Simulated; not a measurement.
**CdSe (Fm-3m): SCF with some post-processing**

Wanted for CdSe (Fm-3m): an SCF with some post-processing.

Program: an electronic-structure code, driven from Python. Level of theory: DFT PBEsol, plane waves, PAW. These are calculated values, not measurements.

### Step 1. The structure

It takes space group Fm-3m (No. 225, cubic). Conventional cell: a = 5.748 Å, b = 5.748 Å, c = 5.748 Å, α = 90.00°, β = 90.00°, γ = 90.00°. Around Cd (site symmetry m-3m) lie 6 Se at 2.87 Å. Se (site symmetry m-3m) has 6 Cd at 2.87 Å as nearest neighbours.

The script holds or builds the structure itself.

### Step 2. The code

The input, survey.py:

```python
'''Bonding analysis of CdSe.'''

from pathlib import Path
import warnings

import dft as az
import numpy as np
from pymatgen.core import Lattice, Structure
from pymatgen.core import Structure
from pymatgen.io.ase import AseAtomsAdaptor
from pymatgen.symmetry.analyzer import SpacegroupAnalyzer

SMEARING = 'fixed'
K_LENGTH = 12

warnings.simplefilter('ignore', az.DeckWarning)

pmg_structure = Structure(
    Lattice([[0.0, 2.873958, 2.873958], [2.873958, 0.0, 2.873958], [2.873958, 2.873958, 0.0]]),
    ['Cd', 'Se'],
    [
        [0.0, 0.0, 0.0],
        [0.5, 0.5, 0.5],
    ],
)
structure = az.Crystal.from_ase(AseAtomsAdaptor.get_atoms(pmg_structure))

model = structure.calculation()
model = model.eigensolver('davidson')
model = model.functional(az.Functional.PBESOL).occupations(SMEARING)
model = model.kpoints(length=K_LENGTH).pseudopotentials('paw')
model = model.density_of_states(energy_step=0.1, projected=True).cutoff_correction(756)
model = model.populations()
model = model.density()
model = model.potential().electron_localization_function()
model = model.output_files(volumetric_format='npy')
outcome = model.run()
summary = outcome.report

energy = summary['free_energy_ev']
print('CdSe: {:.6f} eV = {:.6f} Ry = {:.6f} Ha'.format(energy, energy / 13.605693, energy / 27.211386))
print('Fermi level {:.4f} eV, {} k-points, {} symmetry operations'.format(summary['fermi_energy_ev'], summary['n_kpoints'], summary['n_symmetry_ops']))

# d-band centre and width over a window about the Fermi level
dos = outcome.density_of_states()
energy = np.asarray(dos.energies_ev) - dos.fermi_ev
window = (energy > -12) & (energy < 4)
for index, site in enumerate(outcome.projected_density_of_states().sites):
    for shell in site.shells:
        if shell.l == 2:
            g = sum(np.sum(part.g_bin_mean_per_ev, axis=0) for part in shell.curves)[window]
            if g.sum() > 1e-6:
                centre = (g * energy[window]).sum() / g.sum()
                width = np.sqrt((g * (energy[window] - centre) ** 2).sum() / g.sum())
                print(f'site {index} {site.species} {shell.label}: centre {centre:.3f} eV, rms width {width:.3f} eV')

# estimate of what a larger basis would gain, without a second SCF
estimate = summary.get('cutoff_correction')
if estimate:
    print('towards {} eV the energy would change by {:.2f} meV/atom'.format(estimate['reference_ecutwfc_ev'], 1000 * estimate['energy_ev'] / len(outcome.lattice.sites)))

files = Path(outcome.write_results('tables'))
print((files / 'populations.tsv').read_text())

final = Structure(outcome.lattice.cell_ang, [s.symbol for s in outcome.lattice.sites], [s.position_frac for s in outcome.lattice.sites])
analyser = SpacegroupAnalyzer(final, symprec=0.01)
standard = analyser.get_conventional_standard_structure()
print(analyser.get_crystal_system(), analyser.get_space_group_symbol(), len(standard), 'atoms in the conventional cell')
print('a b c (A):', [round(x, 4) for x in standard.lattice.abc], ' angles:', [round(x, 2) for x in standard.lattice.angles])
print(f'mass density {float(final.density):.3f} g/cm^3')

folder = Path(outcome.write_results('fields'))
print('densities in e/A^3, potentials in eV, ELF without unit')
for name in sorted(p.name for p in folder.glob('*.npy')):
    field = np.load(folder / name)
    print(f'{name:16s} {str(field.shape):16s} min {field.min():10.4f}  mean {field.mean():10.4f}  max {field.max():10.4f}')
```

### Step 3. What the engine is handed

The package turns the script's settings into the engine's input:

```yaml
crystal:
  lattice:
    - [0.0, 2.873958, 2.873958]
    - [2.873958, 0.0, 2.873958]
    - [2.873958, 2.873958, 0.0]
  atoms:
    - { symbol: Cd, position: [0.0, 0.0, 0.0] }
    - { symbol: Se, position: [0.5, 0.5, 0.5] }
kpoints:
  mp_grid:
    grid: [4, 4, 4]
hamiltonian:
  xc: pbesol
  pseudopotentials:
    kind: paw
scf:
  occupations:
    method: fixed
  eigensolver:
    kind: davidson
output:
  write_density: true
  write_potential: true
  volumetric_format: npy
  populations: true
  elf: true
  dos:
    de: 0.1
    projected: true
  cutoff_correction: 756.0
```

### Step 4. Running it

Run with:

```
> python survey.py
```

The program printed:

```text
RunWarning: iter 1: σ=0 fill of 18 bands saw a band overlap (occupied 9.9023 eV > unoccupied 9.3697 eV) — on an unconverged iterate often a transient of an unconverged empty band; one that stands at the close is told there (band_overlap_at_count); if the run fails to converge, the spectrum is likely genuinely metallic at σ=0 — use a smearing of finite width or the tetrahedron method (which not [...]
RunWarning: the bands overlap at the fill by count (18 filled at each k-point of a channel): the highest filled level, 9.904381 eV at k-index 2, stands 0.5705 eV over the lowest empty one, 9.333928 eV at k-index 6, so that a fill of the lowest levels lies lower and no gap is reported. A metal, or a carrier in a host's bands, wants a smearing of finite width or the tetrahedron method [...]
CdSe: -13609.057334 eV = -1000.247274 Ry = -500.123637 Ha
Fermi level 9.9044 eV, 8 k-points, 48 symmetry operations
site 0 Cd 4D: centre -7.815 eV, rms width 0.895 eV
site 1 Se 3D: centre -4.322 eV, rms width 4.087 eV
towards 756.0 eV the energy would change by -1.11 meV/atom
# site	symbol	l	j	q
# orbitals = lowdin
# n_electrons = 36.000000
# spilling = 0.004999
0	Cd	0_4S	-	1.997653
0	Cd	0_5S	-	0.788573
0	Cd	1_4P	-	5.999295
0	Cd	2_4D	-	9.985167
1	Se	0_4S	-	1.928046
1	Se	1_4P	-	5.121408
1	Se	2_3D	-	9.999905

cubic Fm-3m 8 atoms in the conventional cell
a b c (A): [5.7479, 5.7479, 5.7479]  angles: [90.0, 90.0, 90.0]
mass density 6.694 g/cm^3
densities in e/A^3, potentials in eV, ELF without unit
elf.npy          (30, 30, 30)     min     0.0169  mean     0.3172  max     0.9210
rho.npy          (30, 30, 30)     min     0.0244  mean     0.7583  max    45.3804
v_es.npy         (30, 30, 30)     min   -29.0544  mean     7.9200  max    14.5410
v_tot.npy        (30, 30, 30)     min   -62.4051  mean    -2.2323  max     9.1256
```

(Warnings from the package without file and line, shortened.)

Run time: 2.2 s. Hardware: 1 thread of Arm Neoverse V1, shared host; peak memory 0.41 GiB.

### Step 5. What the engine kept of the run

The report of the run holds:

```tsv
item	value
SCF cycles in all	6
k-points solved	8
plane waves	941
bands	22
valence electrons	36
free energy (eV)	-13609.05733
Fermi level (eV)	9.904
lowest empty less highest filled level on the mesh, by band count (eV)	-0.570
```

### Step 6. Density of states

From dos.tsv among the run's results, states per cell in windows of 2 eV from the Fermi level (on a coarse mesh the curve is spiky, and it ends where the bands solved end):

```tsv
from	to	states
-10	-8	3.01
-8	-6	6.99
-6	-4	0.94
-4	-2	2.05
-2	0	3.02
0	2	0.39
2	4	1.60
4	6	1.94
6	8	3.64
```

### Step 7. Outcome

| quantity | value |
| --- | --- |
| a b c (A) (as printed) | [5.7479, 5.7479, 5.7479]  angles: [90.0, 90.0, 90.0] |

The run has settings that are off on purpose, so its numbers aren't properties of the system. Reading the output:
- The input holds a mistake (fixed occupations, though the bands overlap at this level of theory), so what it prints is no property of CdSe.
- The zero of the levels is a convention of the potentials, so an absolute Fermi energy is no work function.
- Projections exist only for the shells that the potentials hold, some of them semicore, and samples at single energies can miss narrow peaks.
- Densities and potentials on the grid are those of the valence electrons, and inside the cores they hang on the potentials used.
- The structure comes from a database of computed cells and needn't be a stable or known phase.
- The computed bands are complete only to about 5.9 eV above the Fermi level; beyond that the density of states is undercounted.
- A band centre counts only the states inside the window taken.
